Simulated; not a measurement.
# YPb3: pressure against volume, part 2 of 2

How stiff is YPb3, and at what volume does the pressure vanish? The cell is scaled evenly, atoms carried along, and solved with LAPW, PAW and all-electron datasets made for the crystal.

DFT PBEsol; a database cell (COD). «Crystal datasets» are all-electron PAW datasets made for this crystal. The steps go on from the part before.

## (9) Volume × 1.02, PAW

Input file input.yaml:

```yaml
crystal:
  lattice:
    - [4.8549413282, 0.0, 0.0]
    - [0.0, 4.8549413282, 0.0]
    - [0.0, 0.0, 4.8549413282]
  atoms:
    - { symbol: "Y", position: [0.0, 0.0, 0.0] }
    - { symbol: Pb, position: [0.0, 0.5, 0.5] }
    - { symbol: Pb, position: [0.5, 0.0, 0.5] }
    - { symbol: Pb, position: [0.5, 0.5, 0.0] }
kpoints:
  mp_grid: { grid: [8, 8, 8] }
scf:
  occupations: { method: fermi_dirac, width: 0.08 }
hamiltonian:
  xc: pbesol
  pseudopotentials: { kind: paw }
output:
  forces: true
  stress: true
  eigenvalues: true
  efg: { contact_densities: true }
  write_density: true
  write_potential: true
  elf: true
  volumetric_format: npy
```

Launch:

```console
> dft run input.yaml --threads 1 --pin off --max-ram 4096MiB --backend cpu --events-out ev --progress --plain --runs-dir out
```

What it wrote, cut to the lines that bear on the results:

```text
Y, Pb: output.efg is read without spin–orbit coupling, which moves field gradients at and beside such atoms by some per cent and up to a factor of two; PAW files take it under magnetization.noncollinear and magnetization.spin_orbit
[...]
Pseudopotentials: kind: paw
Pseudopotential: Y, paw, valence charge 11, recommended cutoff 420 eV (normal)
Pseudopotential: Pb, paw, valence charge 14, recommended cutoff 420 eV (normal)
Functional definition: PBEsol
[...]
Crystal: 4 atoms, lattice volume = 114.433 Å³
Basis set: ecut = 420 eV, 2205 PW (Γ), exchange–correlation on 72×72×72 points (8 copies of the dense FFT grid, shifted against one another)
Bands: 32, of which v1, the nominal top of the filled ones, is band 27 counted from 1 (26 counted from 0)
Symmetry: 48 space group operations
Space group: Pm-3m (ITA 221), of the structure as read, at distance tolerance 4.9e-5 Å
k-points: 35 of 512
[...]
--- Stress (GPa, compression-positive) ---
       -1.549164       0.000000       0.000000
        0.000000      -1.549164       0.000000
        0.000000       0.000000      -1.549164
  P = ⅓ Tr σ = -1.5492 GPa (-15.492 kbar)
--- PAW observables at the nuclei: V_zz in 10²¹ V/m², potentials from the cell's mean, atoms counted from 1 ---
  atom   1  Y  V_zz =    +0.000000   η = 0.0000   by run symmetry: forbidden
            electrostatic potential = -5718.320991 V   contact ρ = 443147.589619 e/Å³
  atom   2  Pb V_zz =   +31.377910   η = 0.0000   by run symmetry: allowed
            electrostatic potential = -17482.378043 V   contact ρ = 16511592.236644 e/Å³
  atom   3  Pb V_zz =   +31.377910   η = 0.0000   by run symmetry: allowed
            electrostatic potential = -17482.378043 V   contact ρ = 16511592.236644 e/Å³
  atom   4  Pb V_zz =   +31.377910   η = 0.0000   by run symmetry: allowed
            electrostatic potential = -17482.378043 V   contact ρ = 16511592.236644 e/Å³
--- Band table (eV; the first three rows and the last of 35) ---
[...]
```

It took 7.7 s on 1 thread of Intel Xeon Platinum 8488C (Sapphire Rapids), shared host; peak memory 0.57 GiB.

In short: pressure -1.55 GPa; no gap; Vzz Y1 0 (by symmetry or below 0.004), Pb2 31.4 (η = 0.00) (10²¹ V/m²).

## (10) Volume × 1.02, crystal datasets

input.yaml: that of step 9 with these lines changed.

```diff
@@ -16,3 +16,3 @@
   xc: pbesol
-  pseudopotentials: { kind: paw }
+  pseudopotentials: { kind: all_electron, datasets: crystal }
 output:
@@ -22,5 +22 @@
   efg: { contact_densities: true }
-  write_density: true
-  write_potential: true
-  elf: true
-  volumetric_format: npy
```

Launch:

```console
> dft run input.yaml --threads 1 --pin off --max-ram 4096MiB --backend cpu --events-out ev --progress --plain --runs-dir out
```

What it wrote, cut to the lines that bear on the results:

```text
[...]
Y, Pb: output.efg is read without spin–orbit coupling, which moves field gradients at and beside such atoms by some per cent and up to a factor of two; PAW files take it under magnetization.noncollinear and magnetization.spin_orbit
[...]
Pseudopotentials: kind: all_electron
Pseudopotential: Y, paw, valence charge 11, recommended cutoff 260 eV (normal), Koelling and Harmon's equation, gaussian nucleus
Pseudopotential: Pb, paw, valence charge 14, recommended cutoff 260 eV (normal), Koelling and Harmon's equation, gaussian nucleus
Functional definition: PBEsol
[...]
Crystal: 4 atoms, lattice volume = 114.433 Å³
Basis set: ecut = 260 eV, 1045 PW (Γ), exchange–correlation on 54×54×54 points (8 copies of the dense FFT grid, shifted against one another)
Bands: 32, of which v1, the nominal top of the filled ones, is band 27 counted from 1 (26 counted from 0)
[...]
--- Stress (GPa, compression-positive) ---
       -1.543244       0.000000       0.000000
        0.000000      -1.543244       0.000000
        0.000000       0.000000      -1.543244
  P = ⅓ Tr σ = -1.5432 GPa (-15.432 kbar)
--- PAW observables at the nuclei: V_zz in 10²¹ V/m², potentials from the cell's mean, atoms counted from 1 ---
  atom   1  Y  V_zz =    +0.000000   η = 0.0000   by run symmetry: forbidden
            electrostatic potential = -5716.455097 V   contact ρ = 443212.431485 e/Å³
  atom   2  Pb V_zz =   +31.494608   η = 0.0000   by run symmetry: allowed
            electrostatic potential = -17479.271407 V   contact ρ = 16500117.775798 e/Å³
  atom   3  Pb V_zz =   +31.494608   η = 0.0000   by run symmetry: allowed
            electrostatic potential = -17479.271406 V   contact ρ = 16500117.775867 e/Å³
  atom   4  Pb V_zz =   +31.494608   η = 0.0000   by run symmetry: allowed
            electrostatic potential = -17479.271407 V   contact ρ = 16500117.775907 e/Å³
--- Band table (eV; the first three rows and the last of 35) ---
[...]
```

Run time: 12 s. Hardware: 1 thread of Intel Xeon Platinum 8488C (Sapphire Rapids), shared host; peak memory 0.63 GiB.

In short: pressure -1.54 GPa; no gap; Vzz Y1 0 (by symmetry or below 0.004), Pb2 31.5 (η = 0.00) (10²¹ V/m²).

## (11) Volume × 1.06, LAPW

Input file input.yaml:

```yaml
crystal:
  lattice:
    - [4.9175926425, 0.0, 0.0]
    - [0.0, 4.9175926425, 0.0]
    - [0.0, 0.0, 4.9175926425]
  atoms:
    - { symbol: "Y", position: [0.0, 0.0, 0.0] }
    - { symbol: Pb, position: [0.0, 0.5, 0.5] }
    - { symbol: Pb, position: [0.5, 0.0, 0.5] }
    - { symbol: Pb, position: [0.5, 0.5, 0.0] }
kpoints:
  mp_grid: { grid: [8, 8, 8] }
  band_path:
    path:
      - [0.0, 0.0, 0.0]
      - [0.0, 0.5, 0.0]
      - [0.5, 0.5, 0.0]
      - [0.0, 0.0, 0.0]
      - [0.5, 0.5, 0.5]
      - [0.0, 0.5, 0.0]
      - [0.5, 0.5, 0.5]
      - [0.5, 0.5, 0.0]
    npoints: 5
scf:
  occupations: { method: fermi_dirac, width: 0.08 }
hamiltonian:
  xc: pbesol
  pseudopotentials: { kind: all_electron, lapw: { basis_error: 0.0005 } }
output:
  forces: true
  stress: true
  eigenvalues: true
```

Launch:

```console
> dft run input.yaml --threads 1 --pin off --max-ram 4096MiB --backend cpu --events-out ev --progress --plain --runs-dir out
```

What it wrote, cut to the lines that bear on the results:

```text
LAPW: plane waves up to 6.675 Å⁻¹, error target 5.0e-4 eV per atom; small_component_spin mean_spin; Y in spheres of 1.739 Å, 21 of its electrons in bands, Dirac shells []; Pb in spheres of 1.739 Å, 36 of its electrons in bands, Dirac shells []
[...]
Pseudopotentials: kind: all_electron
Pseudopotential: Y, LAPW, valence charge 21, Koelling and Harmon's equation, gaussian nucleus
Pseudopotential: Pb, LAPW, valence charge 36, Koelling and Harmon's equation, gaussian nucleus
Functional definition: PBEsol
[...]
Crystal: 4 atoms, lattice volume = 118.921 Å³
Basis set: ecut = 169.76948055632968 eV, 619 PW (Γ), exchange–correlation at level 2
Bands: 78, of which v1, the nominal top of the filled ones, is band 65 counted from 1 (64 counted from 0)
Symmetry: 48 space group operations
Space group: Pm-3m (ITA 221), of the structure as read, at distance tolerance 4.9e-5 Å
k-points: 35 of 512
[...]
SCF iter  11: F=-1795812.536974 eV  HF=-1795812.536974 eV  |F-HF|=5.17e-8  |Δ(HF+E_count)|=   2.52e-7  Δρ=3.83e-6  dr2=2.37e-8  ethr=5.53e-10  ⟨swp⟩=2.0  Hψ=8200  notcnv=0
[...]
NSCF: frozen V_eff on 36 k-points
SCF converged after 11 iterations
Free energy (F): -1795812.536974 eV
[...]
E sigma→0 (E₀):  -1795812.512952 eV
Entropy (-TS):   -0.048045 eV (-12.011 meV/atom)
Fermi energy:    15.086625 eV
[...]
--- Forces (eV/Å), atoms counted from 1 ---
  atom   1  Y      0.00000000    -0.00000000     0.00000000
  atom   2  Pb    -0.00000000     0.00000000     0.00000000
  atom   3  Pb    -0.00000000     0.00000000     0.00000000
  atom   4  Pb    -0.00000000    -0.00000000     0.00000000
[...]
--- Stress (GPa, compression-positive) ---
       -3.275155       0.000000      -0.000000
        0.000000      -3.275155      -0.000000
       -0.000000      -0.000000      -3.275155
  P = ⅓ Tr σ = -3.2752 GPa (-32.752 kbar)
--- Band table (eV; the first three rows and the last of 35) ---
[...]
```

Wall time 54 s (1 thread of Intel Xeon Platinum 8488C (Sapphire Rapids), shared host); peak memory 0.67 GiB.

This run gives: pressure -3.28 GPa; no gap.

## (12) Volume × 1.06, PAW

Input file input.yaml:

```yaml
crystal:
  lattice:
    - [4.9175926425, 0.0, 0.0]
    - [0.0, 4.9175926425, 0.0]
    - [0.0, 0.0, 4.9175926425]
  atoms:
    - { symbol: "Y", position: [0.0, 0.0, 0.0] }
    - { symbol: Pb, position: [0.0, 0.5, 0.5] }
    - { symbol: Pb, position: [0.5, 0.0, 0.5] }
    - { symbol: Pb, position: [0.5, 0.5, 0.0] }
kpoints:
  mp_grid: { grid: [8, 8, 8] }
scf:
  occupations: { method: fermi_dirac, width: 0.08 }
hamiltonian:
  xc: pbesol
  pseudopotentials: { kind: paw }
output:
  forces: true
  stress: true
  eigenvalues: true
  efg: { contact_densities: true }
```

Launch:

```console
> dft run input.yaml --threads 1 --pin off --max-ram 4096MiB --backend cpu --events-out ev --progress --plain --runs-dir out
```

What it wrote, cut to the lines that bear on the results:

```text
Y, Pb: output.efg is read without spin–orbit coupling, which moves field gradients at and beside such atoms by some per cent and up to a factor of two; PAW files take it under magnetization.noncollinear and magnetization.spin_orbit
[...]
Pseudopotentials: kind: paw
Pseudopotential: Y, paw, valence charge 11, recommended cutoff 420 eV (normal)
Pseudopotential: Pb, paw, valence charge 14, recommended cutoff 420 eV (normal)
Functional definition: PBEsol
[...]
Crystal: 4 atoms, lattice volume = 118.921 Å³
Basis set: ecut = 420 eV, 2325 PW (Γ), exchange–correlation on 72×72×72 points (8 copies of the dense FFT grid, shifted against one another)
Bands: 32, of which v1, the nominal top of the filled ones, is band 27 counted from 1 (26 counted from 0)
Symmetry: 48 space group operations
Space group: Pm-3m (ITA 221), of the structure as read, at distance tolerance 4.9e-5 Å
k-points: 35 of 512
[...]
--- Stress (GPa, compression-positive) ---
       -3.281272       0.000000       0.000000
        0.000000      -3.281272       0.000000
        0.000000       0.000000      -3.281272
  P = ⅓ Tr σ = -3.2813 GPa (-32.813 kbar)
--- PAW observables at the nuclei: V_zz in 10²¹ V/m², potentials from the cell's mean, atoms counted from 1 ---
  atom   1  Y  V_zz =    -0.000000   η = 0.0000   by run symmetry: forbidden
            electrostatic potential = -5717.468512 V   contact ρ = 443147.736171 e/Å³
  atom   2  Pb V_zz =   +30.833168   η = 0.0000   by run symmetry: allowed
            electrostatic potential = -17481.659517 V   contact ρ = 16511600.942579 e/Å³
  atom   3  Pb V_zz =   +30.833168   η = 0.0000   by run symmetry: allowed
            electrostatic potential = -17481.659517 V   contact ρ = 16511600.942579 e/Å³
  atom   4  Pb V_zz =   +30.833168   η = 0.0000   by run symmetry: allowed
            electrostatic potential = -17481.659517 V   contact ρ = 16511600.942579 e/Å³
--- Band table (eV; the first three rows and the last of 35) ---
[...]
```

It took 6.6 s on 1 thread of Intel Xeon Platinum 8488C (Sapphire Rapids), shared host; peak memory 0.56 GiB.

Read from it: pressure -3.28 GPa; no gap; Vzz Y1 0 (by symmetry or below 0.004), Pb2 30.8 (η = 0.00) (10²¹ V/m²).

## (13) Volume × 1.06, crystal datasets

input.yaml: that of step 12 with these lines changed.

```diff
@@ -16,3 +16,3 @@
   xc: pbesol
-  pseudopotentials: { kind: paw }
+  pseudopotentials: { kind: all_electron, datasets: crystal }
 output:
```

Launch:

```console
> dft run input.yaml --threads 1 --pin off --max-ram 4096MiB --backend cpu --events-out ev --progress --plain --runs-dir out
```

What it wrote, cut to the lines that bear on the results:

```text
[...]
Y, Pb: output.efg is read without spin–orbit coupling, which moves field gradients at and beside such atoms by some per cent and up to a factor of two; PAW files take it under magnetization.noncollinear and magnetization.spin_orbit
[...]
Pseudopotentials: kind: all_electron
Pseudopotential: Y, paw, valence charge 11, recommended cutoff 260 eV (normal), Koelling and Harmon's equation, gaussian nucleus
Pseudopotential: Pb, paw, valence charge 14, recommended cutoff 260 eV (normal), Koelling and Harmon's equation, gaussian nucleus
Functional definition: PBEsol
[...]
Crystal: 4 atoms, lattice volume = 118.921 Å³
Basis set: ecut = 260 eV, 1141 PW (Γ), exchange–correlation on 54×54×54 points (8 copies of the dense FFT grid, shifted against one another)
Bands: 32, of which v1, the nominal top of the filled ones, is band 27 counted from 1 (26 counted from 0)
[...]
--- Stress (GPa, compression-positive) ---
       -3.275865       0.000000      -0.000000
        0.000000      -3.275865       0.000000
       -0.000000       0.000000      -3.275865
  P = ⅓ Tr σ = -3.2759 GPa (-32.759 kbar)
--- PAW observables at the nuclei: V_zz in 10²¹ V/m², potentials from the cell's mean, atoms counted from 1 ---
  atom   1  Y  V_zz =    -0.000000   η = 0.0000   by run symmetry: forbidden
            electrostatic potential = -5715.608626 V   contact ρ = 443212.587498 e/Å³
  atom   2  Pb V_zz =   +30.979977   η = 0.0000   by run symmetry: allowed
            electrostatic potential = -17478.559053 V   contact ρ = 16500126.541953 e/Å³
  atom   3  Pb V_zz =   +30.979977   η = 0.0000   by run symmetry: allowed
            electrostatic potential = -17478.559053 V   contact ρ = 16500126.541872 e/Å³
  atom   4  Pb V_zz =   +30.979977   η = 0.0000   by run symmetry: allowed
            electrostatic potential = -17478.559052 V   contact ρ = 16500126.541822 e/Å³
--- Band table (eV; the first three rows and the last of 35) ---
[...]
```

It took 13 s on 1 thread of Intel Xeon Platinum 8488C (Sapphire Rapids), shared host; peak memory 0.63 GiB.

Read from it: pressure -3.28 GPa; no gap; Vzz Y1 0 (by symmetry or below 0.004), Pb2 31.0 (η = 0.00) (10²¹ V/m²).

## (14) All volumes together

| method | volume (Å³/atom) | F above the lowest (meV/atom) | pressure (GPa) | Vzz Pb2 (10²¹ V/m²) |
| --- | --- | --- | --- | --- |
| LAPW | 26.925 | 5.0 | 1.91 | – |
| LAPW | 27.767 | 0.0 | 0.04 | – |
| LAPW | 28.608 | 4.1 | -1.54 | – |
| LAPW | 29.730 | 21.2 | -3.28 | – |
| PAW | 26.925 | 4.9 | 1.90 | 32.26 |
| PAW | 27.767 | 0.0 | 0.03 | 31.81 |
| PAW | 28.608 | 4.1 | -1.55 | 31.38 |
| PAW | 29.730 | 21.2 | -3.28 | 30.83 |
| crystal datasets | 26.925 | – | 1.91 | 32.32 |
| crystal datasets | 27.767 | – | 0.04 | 31.90 |
| crystal datasets | 28.608 | – | -1.54 | 31.49 |
| crystal datasets | 29.730 | – | -3.28 | 30.98 |

## (15) Outcome

This closing draws on all 2 parts.

| quantity | value |
| --- | --- |
| equilibrium volume (LAPW) | 27.786 Å³/atom |
| bulk modulus (LAPW) | 57 GPa |
| its pressure derivative (LAPW) | 4.6 |
| equilibrium volume (PAW) | 27.783 Å³/atom |
| bulk modulus (PAW) | 57 GPa |
| its pressure derivative (PAW) | 4.6 |
| equilibrium volume (crystal datasets) | 27.786 Å³/atom |
| bulk modulus (crystal datasets) | 57 GPa |
| its pressure derivative (crystal datasets) | 4.6 |

**Reading.** By LAPW, the pressure vanishes at 27.79 Å³/atom (-0.9 % from the starting cell) and the bulk modulus there is 57 GPa (Birch-Murnaghan, third order). PAW's volume lies -0.01 % and its modulus less than 0.1 % from LAPW's. No thermal or zero-point expansion is included. Spin-orbit coupling is left out, though the cell holds Pb; in elements this heavy it can shift bands and gaps by tenths of an eV.
